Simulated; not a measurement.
# CH7GaSi: one molecule under many settings, part 2 of 2

Gaussian basis; the settings change from run to run. Earlier steps stand in the parts before.

### 9 SVWN5/cc-pVDZ

This run has coordinates scaled by 0.96, finite nuclei.

in.yaml

```yaml
crystal:
  periodic: [false, false, false]
  atoms:
    - {symbol: Si, position_ang: [-1.125876, 0.304946, -0.742032]}
    - {symbol: C, position_ang: [0.147370, -0.754267, -0.056890]}
    - {symbol: Ga, position_ang: [1.377377, 0.182339, 1.027910]}
    - {symbol: H, position_ang: [-2.049432, -0.418359, -1.558509]}
    - {symbol: H, position_ang: [-0.541205, 1.334847, -1.543582]}
    - {symbol: H, position_ang: [-1.865597, 0.938965, 0.304817]}
    - {symbol: H, position_ang: [0.660013, -1.207386, -0.853913]}
    - {symbol: H, position_ang: [-0.320291, -1.503002, 0.512288]}
    - {symbol: H, position_ang: [1.109115, 0.330743, 2.504215]}
    - {symbol: H, position_ang: [2.608525, 0.791174, 0.405705]}
basis:
  gaussian: {orbitals: cc-pVDZ, nuclear_model: gaussian}
hamiltonian: {xc: {name: SVWN5}}
output: {forces: true}
```

On the command line:

```sh
> dft run in.yaml --threads 2 --pin off --events-out ev --progress --plain --max-ram 4352MiB
```

The log of the run:

```text
Functional definition: SVWN5
  name "SVWN5"
  cite "Dirac, Proc. Camb. Phil. Soc. 26, 376 (1930) doi:10.1017/S0305004100016108"
  cite "Slater, Phys. Rev. 81, 385 (1951) doi:10.1103/PhysRev.81.385"
  cite "Vosko, Wilk & Nusair, Can. J. Phys. 58, 1200 (1980) doi:10.1139/p80-159"
  exchange = slater_x
  correlation = vwn5_c
1202 factors; their error is unknown
mean field evaluation 1: about -61269.1401 eV, gradient 6.3e1 eV
mean field evaluation 2: about -61242.8352 eV, gradient 1.0e2 eV
mean field evaluation 4: about -61278.9480 eV, gradient 4.5e0 eV
mean field evaluation 8: about -61279.0209 eV, gradient 7.1e-2 eV
mean field evaluation 16: about -61278.9998 eV, gradient 5.7e-5 eV
mean field -61278.99983080 eV, -2251.9617073840 hartree, gradient 5.7e-5 eV, S^2 0.000000; 0 other end points of the search recorded, 0 dependent functions left out
the calculation of the forces begins
reference -61278.99987399 eV, -2251.9617089710 hartree; 29, 29 occupied and 65, 65 virtual orbitals, 1202 factors
Total energy: -61278.99987399 eV, -2251.9617089710 hartree
Atom 0 at    -1.125876     0.304946    -0.742032 Å, force    -0.065569     0.101307    -0.025327 eV/Å
Atom 1 at     0.147370    -0.754267    -0.056890 Å, force     0.600424     0.887336     0.623437 eV/Å
Atom 2 at     1.377377     0.182339     1.027910 Å, force     0.060096     0.024152     0.047727 eV/Å
Atom 3 at    -2.049432    -0.418359    -1.558509 Å, force    -1.086505    -0.852648    -0.960922 eV/Å
Atom 4 at    -0.541205     1.334847    -1.543582 Å, force     0.651565     1.208017    -0.942028 eV/Å
Atom 5 at    -1.865597     0.938965     0.304817 Å, force    -0.881304     0.749872     1.197127 eV/Å
Atom 6 at     0.660013    -1.207386    -0.853913 Å, force     1.157456    -0.982135    -1.797041 eV/Å
Atom 7 at    -0.320291    -1.503002     0.512288 Å, force    -1.062129    -1.652075     1.296236 eV/Å
Atom 8 at     1.109115     0.330743     2.504215 Å, force    -0.191246     0.103374     0.985840 eV/Å
Atom 9 at     2.608525     0.791174     0.405705 Å, force     0.817213     0.412800    -0.425050 eV/Å
Dipole moment:     0.026093    -0.211480    -0.027015 e Å
```

Run time: 1.2 s. Hardware: 2 threads of Arm Neoverse V1, shared host.

Largest force 2.353 eV/Å, dipole 1.03 D.

### 10 B2GP-PLYP/6-31G

This run has a point charge of 1.00 e beside it, the search for lower states set to off.

in.yaml

```yaml
crystal:
  periodic: [false, false, false]
  atoms:
    - {symbol: Si, position_ang: [-1.172787, 0.317652, -0.772950]}
    - {symbol: C, position_ang: [0.153511, -0.785695, -0.059260]}
    - {symbol: Ga, position_ang: [1.434767, 0.189937, 1.070740]}
    - {symbol: H, position_ang: [-2.134825, -0.435791, -1.623447]}
    - {symbol: H, position_ang: [-0.563755, 1.390465, -1.607898]}
    - {symbol: H, position_ang: [-1.943330, 0.978089, 0.317518]}
    - {symbol: H, position_ang: [0.687513, -1.257694, -0.889492]}
    - {symbol: H, position_ang: [-0.333636, -1.565627, 0.533633]}
    - {symbol: H, position_ang: [1.155328, 0.344524, 2.608557]}
    - {symbol: H, position_ang: [2.717213, 0.824139, 0.422609]}
basis:
  gaussian: {orbitals: 6-31G, point_charges: [{charge: 1.00, position_ang: [6.478, 0.889, 0.893]}]}
hamiltonian: {xc: {name: B2GP-PLYP}}
scf: {lower_state_search: off}
```

Same command.

The log of the run:

```text
Functional definition: B2GP-PLYP
  name "B2GP-PLYP"
  cite "Karton, Tarnopolsky, Lamère, Schatz & Martin, J. Phys. Chem. A 112, 12868 (2008) doi:10.1021/jp801805p"
  cite "Becke, Phys. Rev. A 38, 3098 (1988) doi:10.1103/PhysRevA.38.3098"
  cite "Lee, Yang & Parr, Phys. Rev. B 37, 785 (1988) doi:10.1103/PhysRevB.37.785"
  parameter a = 0.65
  parameter c = 0.36
  exchange = (1 - a)*b88_x + a*exact_x
  correlation = (1 - c)*lyp_c + c*(mp2_os + mp2_ss)
these checks for a lower state are left out or cut short: stability, starts, cluster_reference, orbital_swaps, neighbouring_geometries, increment
741 factors; integrals over basis functions are off by at most 6.0e-4 eV
mean field evaluation 1: about -61367.1690 eV, gradient 3.0e1 eV
mean field evaluation 2: about -61367.3635 eV, gradient 3.0e1 eV
mean field evaluation 4: about -61369.5214 eV, gradient 1.7e0 eV
mean field evaluation 8: about -61369.5341 eV, gradient 1.2e-1 eV
mean field evaluation 16: about -61369.5341 eV, gradient 3.1e-5 eV
mean field -61369.53410273 eV, -2255.2887805109 hartree, gradient 8.2e-6 eV, S^2 0.000000; 0 other end points of the search recorded, 0 dependent functions left out
15 core orbitals not correlated: weight in the atoms' cores, before any rotation towards them, 1.000 or more for the frozen orbitals, at most 0.000 for the correlated occupied ones
reference -61369.53423306 eV, -2255.2887853005 hartree; 14, 14 occupied and 36, 36 virtual orbitals, 741 factors
second order -11.35519846 eV of doubles, -0.00000000 eV of singles
Total energy: -61373.62210450 eV, -2255.4390118052 hartree
Checks for a lower state left out: stability, starts, cluster_reference, orbital_swaps, neighbouring_geometries, increment
```

Run time: 1.3 s. Hardware: 2 threads of Arm Neoverse V1, shared host.

### 11 All runs side by side

```tsv
level	charge	multiplicity	geometry	functions	energy (eV)	time
B2PLYP/aug-cc-pVTZ	0	1	relaxed	316	-61393.175	26 s
PBE0-DH/aug-cc-pVDZ	0	1	relaxed	149	-61389.580	19 s
PBE0/aug-cc-pVDZ	1	2	shaken	149	-61378.370	23 s
rPW86-PBE/STO-3G	0	3	relaxed	39	-60710.909	7.5 s
B2GP-PLYP/ANO-RCC-VTZP	0	1	shaken	205	-61919.698	26 s
r2SCAN50/cc-pVTZ	0	1	relaxed	205	-61829.224	9 s
r2SCAN50/cc-pVTZ-DK	0	1	relaxed	205	-61937.107	21 s
SVWN5/cc-pVDZ	0	1	scaled	94	-61279.000	1.2 s
B2GP-PLYP/6-31G	0	1	relaxed, point charge	65	-61373.622	1.3 s
```

### 12 Results

The summary covers parts 1 to 2.

```
                                         quantity                     value
                                             runs                         9
                                         quickest      SVWN5/cc-pVDZ, 1.2 s
                                          slowest  B2PLYP/aug-cc-pVTZ, 26 s
spread of total energies, same state and geometry                  547.5 eV
                  dipole, same state and geometry            0.95 to 0.98 D
```

Run time spans a factor of 21, from SVWN5/cc-pVDZ to B2PLYP/aug-cc-pVTZ. The jobs differ in tasks and options as well as level. Some of these runs are scalar-relativistic and others not, which shifts the totals of all-electron atoms past neon by eV; core potentials, where a basis has them, take the core out of the total altogether. At the PBE0-D4/def2-TZVP geometry and in the same state, runs without warnings or point charges leave forces up to 0.35 eV/Å (r2SCAN50/cc-pVTZ-DK), against 21.1 eV/Å where the atoms were moved.
